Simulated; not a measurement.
# HfH2 (singlet): r2SCANh, r2SCAN0, wB97M-V, B2PLYP over a scan of the angle H2–Hf1–H3, def2-SVP, part 2 of 3

Gaussian basis; def2-SVP, all electrons in the functionals, frozen cores in the correlation of double hybrids and RPA. The steps go on from the part before.

**15. r2SCAN0, 180.0°**

in.yaml

```yaml
crystal:
  periodic: [false, false, false]
  atoms:
    - {symbol: Hf, position_ang: [0.000000, 0.000000, 0.000000]}
    - {symbol: H, position_ang: [0.000000, 0.000000, -1.911800]}
    - {symbol: H, position_ang: [0.000000, 0.000000, 1.911800]}
basis:
  gaussian: {orbitals: def2-SVP}
magnetization: {spin_polarized: true, initial_magnetization: 0}
hamiltonian: {xc: {name: r2SCAN0}}
```

Started as:

```console
$ dft run in.yaml --threads 1 --pin off --events-out ev --progress --plain --max-ram 2393MiB
```

The log of the run, shortened:

```text
Functional definition: r2SCAN0
  name "r2SCAN0"
  cite "Bursch, Neugebauer, Ehlert & Grimme, J. Chem. Phys. 156, 134105 (2022) doi:10.1063/5.0086040"
  cite "Furness, Kaplan, Ning, Perdew & Sun, J. Phys. Chem. Lett. 11, 8208 (2020) doi:10.1021/acs.jpclett.0c02405"
  cite "Furness, Kaplan, Ning, Perdew & Sun, J. Phys. Chem. Lett. 11, 9248 (2020) doi:10.1021/acs.jpclett.0c03077"
  parent r2scan
[...]
463 factors; their error is unknown
[...]
mean field -1333.76820405 eV, -49.0150774383 hartree, gradient 1.4e-5 eV, S^2 0.833888; 5 other end points of the search recorded, 0 dependent functions left out
reference -1333.76822487 eV, -49.0150782033 hartree; 7, 7 occupied and 35, 35 virtual orbitals, 463 factors
Total energy: -1333.76822487 eV, -49.0150782033 hartree
```

It took 8.5 s on 1 thread of Arm Neoverse V2, shared host.

From the report: ⟨S²⟩ of the determinant 0.834 (pure singlet: 0.00). The determinant is far from a pure spin state, so its energy mixes those of several spin states (harmless only where they are near-degenerate, as at dissociation).

**16. wB97M-V, 67.4°**

in.yaml

```yaml
crystal:
  periodic: [false, false, false]
  atoms:
    - {symbol: Hf, position_ang: [-0.017763, 0.000000, 0.000000]}
    - {symbol: H, position_ang: [1.572767, 0.000000, -1.060752]}
    - {symbol: H, position_ang: [1.572767, 0.000000, 1.060752]}
basis:
  gaussian: {orbitals: def2-SVP}
magnetization: {spin_polarized: true, initial_magnetization: 0}
hamiltonian: {xc: {name: wB97M-V}}
output: {orbitals: {seedname: orbitals}}
```

The command is unchanged.

The log of the run, shortened:

```text
Functional definition: wB97M-V
  name "wB97M-V"
  cite "Mardirossian & Head-Gordon, J. Chem. Phys. 144, 214110 (2016) doi:10.1063/1.4952647"
  cite "Becke, J. Chem. Phys. 107, 8554 (1997) doi:10.1063/1.475007"
  cite "Vydrov & Van Voorhis, J. Chem. Phys. 133, 244103 (2010) doi:10.1063/1.3521275"
  # Of w^i u^j: cxij and so on, Table III.
[...]
  gx(w, u) = 1 - cx + cx01*u + cx10*w
[...]
      + integral(e_c_pw_mod_opposite_spin*gos(b97_w_opposite, b97_u_opposite)) + vv10(b, c)
433 factors; their error is unknown
126 factors; integrals over basis functions are off by at most 2.3e-4 eV
[...]
mean field -1331.80835155 eV, -48.9430541873 hartree, gradient 3.1e-6 eV, S^2 0.119820; 6 other end points of the search recorded, 0 dependent functions left out
reference -1331.80839864 eV, -48.9430559179 hartree; 7, 7 occupied and 35, 35 virtual orbitals, 433 factors
Total energy: -1331.80839864 eV, -48.9430559179 hartree
```

It took 31 s on 1 thread of Arm Neoverse V2, shared host; peak memory 0.25 GiB.

From the report: ⟨S²⟩ of the determinant 0.120 (pure singlet: 0.00).

**17. wB97M-V, 91.2°**

in.yaml

```yaml
crystal:
  periodic: [false, false, false]
  atoms:
    - {symbol: Hf, position_ang: [-0.014938, 0.000000, 0.000000]}
    - {symbol: H, position_ang: [1.322678, 0.000000, -1.365929]}
    - {symbol: H, position_ang: [1.322678, 0.000000, 1.365929]}
basis:
  gaussian: {orbitals: def2-SVP}
magnetization: {spin_polarized: true, initial_magnetization: 0}
hamiltonian: {xc: {name: wB97M-V}}
output: {forces: true, orbitals: {seedname: orbitals}}
```

Same command.

The log of the run:

```text
Functional definition: wB97M-V
  name "wB97M-V"
  cite "Mardirossian & Head-Gordon, J. Chem. Phys. 144, 214110 (2016) doi:10.1063/1.4952647"
  cite "Becke, J. Chem. Phys. 107, 8554 (1997) doi:10.1063/1.475007"
  cite "Vydrov & Van Voorhis, J. Chem. Phys. 133, 244103 (2010) doi:10.1063/1.3521275"
  # Of w^i u^j: cxij and so on, Table III.
  parameter omega = 0.3/bohr
  parameter cx = 0.15
  parameter cx01 = 1.007
  parameter cx10 = 0.259
  parameter css00 = 0.443
  parameter css04 = -1.437
  parameter css10 = -4.535
  parameter css20 = -3.390
  parameter css43 = 4.278
  parameter cos00 = 1.000
  parameter cos10 = 1.358
  parameter cos20 = 2.924
  parameter cos21 = -8.812
  parameter cos60 = -1.390
  parameter cos61 = 9.142
  parameter b = 6.0
  parameter c = 0.01
  gx(w, u) = 1 - cx + cx01*u + cx10*w
  gss(w, u) = css00 + css04*u^4 + css10*w + css20*w^2 + css43*w^4*u^3
  gos(w, u) = cos00 + cos10*w + (cos20 + cos21*u)*w^2 + (cos60 + cos61*u)*w^6
  exchange = spin_sum(e_x_unif_sr(omega)*gx(b97_w, b97_u_x)) + cx*exact_x_sr(omega) + exact_x_lr(omega)
  correlation = spin_sum(e_c_pw_mod_same_spin*gss(b97_w, b97_u_same))
      + integral(e_c_pw_mod_opposite_spin*gos(b97_w_opposite, b97_u_opposite)) + vv10(b, c)
430 factors; integrals over basis functions are off by at most 7.8e-4 eV
126 factors; integrals over basis functions are off by at most 2.3e-4 eV
mean field evaluation 1: about -1330.1656 eV, gradient 1.3e1 eV
mean field evaluation 2: about -1331.3525 eV, gradient 8.9e0 eV
mean field evaluation 4: about -1331.8613 eV, gradient 4.2e-1 eV
mean field evaluation 8: about -1331.8836 eV, gradient 2.2e-1 eV
mean field evaluation 16: about -1331.9073 eV, gradient 2.0e-2 eV
mean field evaluation 32: about -1331.9583 eV, gradient 1.7e-1 eV
mean field evaluation 64: about -1331.9003 eV, gradient 5.9e-1 eV
mean field -1331.96027498 eV, -48.9486372705 hartree, gradient 6.9e-6 eV, S^2 0.495649; 8 other end points of the search recorded, 0 dependent functions left out
the calculation of the forces begins
reference -1331.96032529 eV, -48.9486391193 hartree; 7, 7 occupied and 35, 35 virtual orbitals, 430 factors
Total energy: -1331.96032529 eV, -48.9486391193 hartree
Atom 0 at    -0.014938     0.000000     0.000000 Å, force     1.963738    -0.000001    -0.000000 eV/Å
Atom 1 at     1.322678     0.000000    -1.365929 Å, force    -0.981869     0.000001     0.216263 eV/Å
Atom 2 at     1.322678     0.000000     1.365929 Å, force    -0.981869     0.000001    -0.216263 eV/Å
Dipole moment:    -0.532343    -0.000000    -0.000000 e Å
```

Wall time 27 s (1 thread of Arm Neoverse V2, shared host).

From the report: ⟨S²⟩ of the determinant 0.496 (pure singlet: 0.00).

**18. wB97M-V, 107.0°**

in.yaml

```yaml
crystal:
  periodic: [false, false, false]
  atoms:
    - {symbol: Hf, position_ang: [-0.012700, 0.000000, 0.000000]}
    - {symbol: H, position_ang: [1.124482, 0.000000, -1.536814]}
    - {symbol: H, position_ang: [1.124482, 0.000000, 1.536814]}
basis:
  gaussian: {orbitals: def2-SVP}
magnetization: {spin_polarized: true, initial_magnetization: 0}
hamiltonian: {xc: {name: wB97M-V}}
output: {orbitals: {seedname: orbitals}}
```

Launched as before.

The log of the run, shortened:

```text
Functional definition: wB97M-V
  name "wB97M-V"
  cite "Mardirossian & Head-Gordon, J. Chem. Phys. 144, 214110 (2016) doi:10.1063/1.4952647"
  cite "Becke, J. Chem. Phys. 107, 8554 (1997) doi:10.1063/1.475007"
  cite "Vydrov & Van Voorhis, J. Chem. Phys. 133, 244103 (2010) doi:10.1063/1.3521275"
  # Of w^i u^j: cxij and so on, Table III.
[...]
  gx(w, u) = 1 - cx + cx01*u + cx10*w
[...]
      + integral(e_c_pw_mod_opposite_spin*gos(b97_w_opposite, b97_u_opposite)) + vv10(b, c)
433 factors; their error is unknown
126 factors; integrals over basis functions are off by at most 2.3e-4 eV
[...]
mean field -1332.23111313 eV, -48.9585903888 hartree, gradient 7.3e-6 eV, S^2 0.489792; 9 other end points of the search recorded, 0 dependent functions left out
reference -1332.23116419 eV, -48.9585922652 hartree; 7, 7 occupied and 35, 35 virtual orbitals, 433 factors
Total energy: -1332.23116419 eV, -48.9585922652 hartree
```

Run time: 35 s. Hardware: 1 thread of Arm Neoverse V2, shared host; peak memory 0.25 GiB.

From the report: ⟨S²⟩ of the determinant 0.490 (pure singlet: 0.00).

**19. wB97M-V, 125.2°**

in.yaml

```yaml
crystal:
  periodic: [false, false, false]
  atoms:
    - {symbol: Hf, position_ang: [-0.009826, 0.000000, 0.000000]}
    - {symbol: H, position_ang: [0.869984, 0.000000, -1.697325]}
    - {symbol: H, position_ang: [0.869984, 0.000000, 1.697325]}
basis:
  gaussian: {orbitals: def2-SVP}
magnetization: {spin_polarized: true, initial_magnetization: 0}
hamiltonian: {xc: {name: wB97M-V}}
output: {forces: true, orbitals: {seedname: orbitals}}
```

Same command.

The log of the run:

```text
Functional definition: wB97M-V
  name "wB97M-V"
  cite "Mardirossian & Head-Gordon, J. Chem. Phys. 144, 214110 (2016) doi:10.1063/1.4952647"
  cite "Becke, J. Chem. Phys. 107, 8554 (1997) doi:10.1063/1.475007"
  cite "Vydrov & Van Voorhis, J. Chem. Phys. 133, 244103 (2010) doi:10.1063/1.3521275"
  # Of w^i u^j: cxij and so on, Table III.
  parameter omega = 0.3/bohr
  parameter cx = 0.15
  parameter cx01 = 1.007
  parameter cx10 = 0.259
  parameter css00 = 0.443
  parameter css04 = -1.437
  parameter css10 = -4.535
  parameter css20 = -3.390
  parameter css43 = 4.278
  parameter cos00 = 1.000
  parameter cos10 = 1.358
  parameter cos20 = 2.924
  parameter cos21 = -8.812
  parameter cos60 = -1.390
  parameter cos61 = 9.142
  parameter b = 6.0
  parameter c = 0.01
  gx(w, u) = 1 - cx + cx01*u + cx10*w
  gss(w, u) = css00 + css04*u^4 + css10*w + css20*w^2 + css43*w^4*u^3
  gos(w, u) = cos00 + cos10*w + (cos20 + cos21*u)*w^2 + (cos60 + cos61*u)*w^6
  exchange = spin_sum(e_x_unif_sr(omega)*gx(b97_w, b97_u_x)) + cx*exact_x_sr(omega) + exact_x_lr(omega)
  correlation = spin_sum(e_c_pw_mod_same_spin*gss(b97_w, b97_u_same))
      + integral(e_c_pw_mod_opposite_spin*gos(b97_w_opposite, b97_u_opposite)) + vv10(b, c)
430 factors; integrals over basis functions are off by at most 7.5e-4 eV
126 factors; integrals over basis functions are off by at most 2.3e-4 eV
mean field evaluation 1: about -1331.1708 eV, gradient 1.1e1 eV
mean field evaluation 2: about -1332.1141 eV, gradient 6.3e0 eV
mean field evaluation 4: about -1332.3599 eV, gradient 2.7e-1 eV
mean field evaluation 8: about -1332.3564 eV, gradient 2.5e-2 eV
mean field evaluation 16: about -1332.3565 eV, gradient 1.3e-4 eV
mean field evaluation 32: about -1332.4048 eV, gradient 1.6e-5 eV
mean field evaluation 64: about -1332.3944 eV, gradient 8.9e-2 eV
mean field -1332.40479425 eV, -48.9649730521 hartree, gradient 1.2e-7 eV, S^2 0.423848; 8 other end points of the search recorded, 0 dependent functions left out
the calculation of the forces begins
reference -1332.40484565 eV, -48.9649749414 hartree; 7, 7 occupied and 35, 35 virtual orbitals, 430 factors
Total energy: -1332.40484565 eV, -48.9649749414 hartree
Atom 0 at    -0.009826     0.000000     0.000000 Å, force     0.876963     0.000000    -0.000000 eV/Å
Atom 1 at     0.869984     0.000000    -1.697325 Å, force    -0.438481    -0.000000     0.595643 eV/Å
Atom 2 at     0.869984     0.000000     1.697325 Å, force    -0.438481    -0.000000    -0.595643 eV/Å
Dipole moment:    -0.427684     0.000000    -0.000000 e Å
```

Wall time 33 s (1 thread of Arm Neoverse V2, shared host).

From the report: ⟨S²⟩ of the determinant 0.424 (pure singlet: 0.00).

**20. wB97M-V, 136.9°**

in.yaml

```yaml
crystal:
  periodic: [false, false, false]
  atoms:
    - {symbol: Hf, position_ang: [-0.007842, 0.000000, 0.000000]}
    - {symbol: H, position_ang: [0.694387, 0.000000, -1.778160]}
    - {symbol: H, position_ang: [0.694387, 0.000000, 1.778160]}
basis:
  gaussian: {orbitals: def2-SVP}
magnetization: {spin_polarized: true, initial_magnetization: 0}
hamiltonian: {xc: {name: wB97M-V}}
output: {forces: true, orbitals: {seedname: orbitals}}
```

The command is unchanged.

The log of the run:

```text
Functional definition: wB97M-V
  name "wB97M-V"
  cite "Mardirossian & Head-Gordon, J. Chem. Phys. 144, 214110 (2016) doi:10.1063/1.4952647"
  cite "Becke, J. Chem. Phys. 107, 8554 (1997) doi:10.1063/1.475007"
  cite "Vydrov & Van Voorhis, J. Chem. Phys. 133, 244103 (2010) doi:10.1063/1.3521275"
  # Of w^i u^j: cxij and so on, Table III.
  parameter omega = 0.3/bohr
  parameter cx = 0.15
  parameter cx01 = 1.007
  parameter cx10 = 0.259
  parameter css00 = 0.443
  parameter css04 = -1.437
  parameter css10 = -4.535
  parameter css20 = -3.390
  parameter css43 = 4.278
  parameter cos00 = 1.000
  parameter cos10 = 1.358
  parameter cos20 = 2.924
  parameter cos21 = -8.812
  parameter cos60 = -1.390
  parameter cos61 = 9.142
  parameter b = 6.0
  parameter c = 0.01
  gx(w, u) = 1 - cx + cx01*u + cx10*w
  gss(w, u) = css00 + css04*u^4 + css10*w + css20*w^2 + css43*w^4*u^3
  gos(w, u) = cos00 + cos10*w + (cos20 + cos21*u)*w^2 + (cos60 + cos61*u)*w^6
  exchange = spin_sum(e_x_unif_sr(omega)*gx(b97_w, b97_u_x)) + cx*exact_x_sr(omega) + exact_x_lr(omega)
  correlation = spin_sum(e_c_pw_mod_same_spin*gss(b97_w, b97_u_same))
      + integral(e_c_pw_mod_opposite_spin*gos(b97_w_opposite, b97_u_opposite)) + vv10(b, c)
430 factors; integrals over basis functions are off by at most 8.5e-4 eV
126 factors; integrals over basis functions are off by at most 2.3e-4 eV
mean field evaluation 1: about -1331.2148 eV, gradient 1.1e1 eV
mean field evaluation 2: about -1332.1645 eV, gradient 5.7e0 eV
mean field evaluation 4: about -1332.3624 eV, gradient 2.6e-1 eV
mean field evaluation 8: about -1332.3592 eV, gradient 2.7e-2 eV
mean field evaluation 16: about -1332.3592 eV, gradient 8.5e-5 eV
mean field evaluation 32: about -1332.4023 eV, gradient 6.4e-5 eV
mean field evaluation 64: about -1332.3644 eV, gradient 2.1e-2 eV
mean field -1332.40234994 eV, -48.9648832256 hartree, gradient 6.3e-8 eV, S^2 0.393280; 7 other end points of the search recorded, 0 dependent functions left out
the calculation of the forces begins
reference -1332.40240089 eV, -48.9648850979 hartree; 7, 7 occupied and 35, 35 virtual orbitals, 430 factors
Total energy: -1332.40240089 eV, -48.9648850979 hartree
Atom 0 at    -0.007842     0.000000     0.000000 Å, force     0.216174    -0.000000    -0.000000 eV/Å
Atom 1 at     0.694387     0.000000    -1.778160 Å, force    -0.108087     0.000000     0.617981 eV/Å
Atom 2 at     0.694387     0.000000     1.778160 Å, force    -0.108087     0.000000    -0.617981 eV/Å
Dipole moment:    -0.386837    -0.000000    -0.000000 e Å
```

Run time: 34 s. Hardware: 1 thread of Arm Neoverse V2, shared host.

From the report: ⟨S²⟩ of the determinant 0.393 (pure singlet: 0.00).

**21. wB97M-V, 157.6°**

in.yaml

```yaml
crystal:
  periodic: [false, false, false]
  atoms:
    - {symbol: Hf, position_ang: [-0.004147, 0.000000, 0.000000]}
    - {symbol: H, position_ang: [0.367190, 0.000000, -1.875390]}
    - {symbol: H, position_ang: [0.367190, 0.000000, 1.875390]}
basis:
  gaussian: {orbitals: def2-SVP}
magnetization: {spin_polarized: true, initial_magnetization: 0}
hamiltonian: {xc: {name: wB97M-V}}
output: {orbitals: {seedname: orbitals}}
```

Launched as before.

The log of the run, shortened:

```text
Functional definition: wB97M-V
  name "wB97M-V"
  cite "Mardirossian & Head-Gordon, J. Chem. Phys. 144, 214110 (2016) doi:10.1063/1.4952647"
  cite "Becke, J. Chem. Phys. 107, 8554 (1997) doi:10.1063/1.475007"
  cite "Vydrov & Van Voorhis, J. Chem. Phys. 133, 244103 (2010) doi:10.1063/1.3521275"
  # Of w^i u^j: cxij and so on, Table III.
[...]
  gx(w, u) = 1 - cx + cx01*u + cx10*w
[...]
      + integral(e_c_pw_mod_opposite_spin*gos(b97_w_opposite, b97_u_opposite)) + vv10(b, c)
433 factors; their error is unknown
126 factors; integrals over basis functions are off by at most 2.3e-4 eV
[...]
mean field -1332.20374841 eV, -48.9575847539 hartree, gradient 5.3e-6 eV, S^2 0.394649; 8 other end points of the search recorded, 0 dependent functions left out
reference -1332.20379754 eV, -48.9575865593 hartree; 7, 7 occupied and 35, 35 virtual orbitals, 433 factors
Total energy: -1332.20379754 eV, -48.9575865593 hartree
```

Wall time 57 s (1 thread of Arm Neoverse V2, shared host); peak memory 0.25 GiB.

From the report: ⟨S²⟩ of the determinant 0.395 (pure singlet: 0.00).

**22. wB97M-V, 180.0°**

in.yaml

```yaml
crystal:
  periodic: [false, false, false]
  atoms:
    - {symbol: Hf, position_ang: [0.000000, 0.000000, 0.000000]}
    - {symbol: H, position_ang: [0.000000, 0.000000, -1.911800]}
    - {symbol: H, position_ang: [0.000000, 0.000000, 1.911800]}
basis:
  gaussian: {orbitals: def2-SVP}
magnetization: {spin_polarized: true, initial_magnetization: 0}
hamiltonian: {xc: {name: wB97M-V}}
output: {forces: true, orbitals: {seedname: orbitals}}
```

Same command.

The log of the run:

```text
Functional definition: wB97M-V
  name "wB97M-V"
  cite "Mardirossian & Head-Gordon, J. Chem. Phys. 144, 214110 (2016) doi:10.1063/1.4952647"
  cite "Becke, J. Chem. Phys. 107, 8554 (1997) doi:10.1063/1.475007"
  cite "Vydrov & Van Voorhis, J. Chem. Phys. 133, 244103 (2010) doi:10.1063/1.3521275"
  # Of w^i u^j: cxij and so on, Table III.
  parameter omega = 0.3/bohr
  parameter cx = 0.15
  parameter cx01 = 1.007
  parameter cx10 = 0.259
  parameter css00 = 0.443
  parameter css04 = -1.437
  parameter css10 = -4.535
  parameter css20 = -3.390
  parameter css43 = 4.278
  parameter cos00 = 1.000
  parameter cos10 = 1.358
  parameter cos20 = 2.924
  parameter cos21 = -8.812
  parameter cos60 = -1.390
  parameter cos61 = 9.142
  parameter b = 6.0
  parameter c = 0.01
  gx(w, u) = 1 - cx + cx01*u + cx10*w
  gss(w, u) = css00 + css04*u^4 + css10*w + css20*w^2 + css43*w^4*u^3
  gos(w, u) = cos00 + cos10*w + (cos20 + cos21*u)*w^2 + (cos60 + cos61*u)*w^6
  exchange = spin_sum(e_x_unif_sr(omega)*gx(b97_w, b97_u_x)) + cx*exact_x_sr(omega) + exact_x_lr(omega)
  correlation = spin_sum(e_c_pw_mod_same_spin*gss(b97_w, b97_u_same))
      + integral(e_c_pw_mod_opposite_spin*gos(b97_w_opposite, b97_u_opposite)) + vv10(b, c)
430 factors; integrals over basis functions are off by at most 1.2e-3 eV
126 factors; integrals over basis functions are off by at most 2.2e-4 eV
mean field evaluation 1: about -1330.8229 eV, gradient 1.1e1 eV
mean field evaluation 2: about -1331.8658 eV, gradient 4.0e0 eV
mean field evaluation 4: about -1331.9620 eV, gradient 2.1e-1 eV
mean field evaluation 8: about -1331.9596 eV, gradient 3.6e-3 eV
mean field evaluation 16: about -1331.9928 eV, gradient 3.7e-1 eV
mean field evaluation 32: about -1330.8229 eV, gradient 1.1e1 eV
mean field -1332.01626022 eV, -48.9506946900 hartree, gradient 1.4e-5 eV, S^2 0.428239; 5 other end points of the search recorded, 0 dependent functions left out
the calculation of the forces begins
reference -1332.01630794 eV, -48.9506964439 hartree; 7, 7 occupied and 35, 35 virtual orbitals, 430 factors
Total energy: -1332.01630794 eV, -48.9506964439 hartree
Atom 0 at     0.000000     0.000000     0.000000 Å, force     0.000000     0.000000    -0.000000 eV/Å
Atom 1 at     0.000000     0.000000    -1.911800 Å, force    -0.000000     0.000000    -0.101216 eV/Å
Atom 2 at     0.000000     0.000000     1.911800 Å, force    -0.000000    -0.000000     0.101216 eV/Å
Dipole moment:    -0.000000     0.000000    -0.000000 e Å
```

Wall time 16 s (1 thread of Arm Neoverse V2, shared host).

From the report: ⟨S²⟩ of the determinant 0.428 (pure singlet: 0.00).

**23. B2PLYP, 67.4°**

in.yaml

```yaml
crystal:
  periodic: [false, false, false]
  atoms:
    - {symbol: Hf, position_ang: [-0.017763, 0.000000, 0.000000]}
    - {symbol: H, position_ang: [1.572767, 0.000000, -1.060752]}
    - {symbol: H, position_ang: [1.572767, 0.000000, 1.060752]}
basis:
  gaussian: {orbitals: def2-SVP}
magnetization: {spin_polarized: true, initial_magnetization: 0}
hamiltonian: {xc: {name: B2PLYP}}
correlation: {electrons: outside_noble_gas}
```

The command is unchanged.

The log of the run, shortened:

```text
Functional definition: B2PLYP
  name "B2PLYP"
  cite "Grimme, J. Chem. Phys. 124, 034108 (2006) doi:10.1063/1.2148954"
  cite "Becke, Phys. Rev. A 38, 3098 (1988) doi:10.1103/PhysRevA.38.3098"
  cite "Lee, Yang & Parr, Phys. Rev. B 37, 785 (1988) doi:10.1103/PhysRevB.37.785"
[...]
430 factors; integrals over basis functions are off by at most 7.8e-4 eV
[...]
mean field -1328.59904211 eV, -48.8251142409 hartree, gradient 2.3e-6 eV, S^2 0.495965; 11 other end points of the search recorded, 0 dependent functions left out
4 core orbitals not correlated: weight in the atoms' cores, before any rotation towards them, 0.999 or more for the frozen orbitals, at most 0.000 for the correlated occupied ones
reference -1328.59916865 eV, -48.8251188911 hartree; 3, 3 occupied and 35, 35 virtual orbitals, 430 factors
second order -2.94338185 eV of doubles, -0.00000000 eV of singles
Total energy: -1329.39388175 eV, -48.8543240589 hartree
```

It took 9.5 s on 1 thread of Arm Neoverse V2, shared host.

From the report: ⟨S²⟩ of the determinant 0.496 (pure singlet: 0.00).

**24. B2PLYP, 91.2°**

in.yaml

```yaml
crystal:
  periodic: [false, false, false]
  atoms:
    - {symbol: Hf, position_ang: [-0.014938, 0.000000, 0.000000]}
    - {symbol: H, position_ang: [1.322678, 0.000000, -1.365929]}
    - {symbol: H, position_ang: [1.322678, 0.000000, 1.365929]}
basis:
  gaussian: {orbitals: def2-SVP}
magnetization: {spin_polarized: true, initial_magnetization: 0}
hamiltonian: {xc: {name: B2PLYP}}
correlation: {electrons: outside_noble_gas}
```

Launched as before.

The log of the run, shortened:

```text
Functional definition: B2PLYP
  name "B2PLYP"
  cite "Grimme, J. Chem. Phys. 124, 034108 (2006) doi:10.1063/1.2148954"
  cite "Becke, Phys. Rev. A 38, 3098 (1988) doi:10.1103/PhysRevA.38.3098"
  cite "Lee, Yang & Parr, Phys. Rev. B 37, 785 (1988) doi:10.1103/PhysRevB.37.785"
[...]
430 factors; integrals over basis functions are off by at most 7.8e-4 eV
[...]
mean field -1328.91048770 eV, -48.8365596551 hartree, gradient 2.7e-6 eV, S^2 0.749341; 11 other end points of the search recorded, 0 dependent functions left out
4 core orbitals not correlated: weight in the atoms' cores, before any rotation towards them, 0.999 or more for the frozen orbitals, at most 0.000 for the correlated occupied ones
reference -1328.91062018 eV, -48.8365645235 hartree; 3, 3 occupied and 35, 35 virtual orbitals, 430 factors
second order -2.57271007 eV of doubles, -0.00000000 eV of singles
Total energy: -1329.60525189 eV, -48.8620917683 hartree
```

It took 8.5 s on 1 thread of Arm Neoverse V2, shared host.

From the report: ⟨S²⟩ of the determinant 0.749 (pure singlet: 0.00). The determinant is far from a pure spin state, so its energy mixes those of several spin states (harmless only where they are near-degenerate, as at dissociation).

(Part 2 of 3 ends here.)
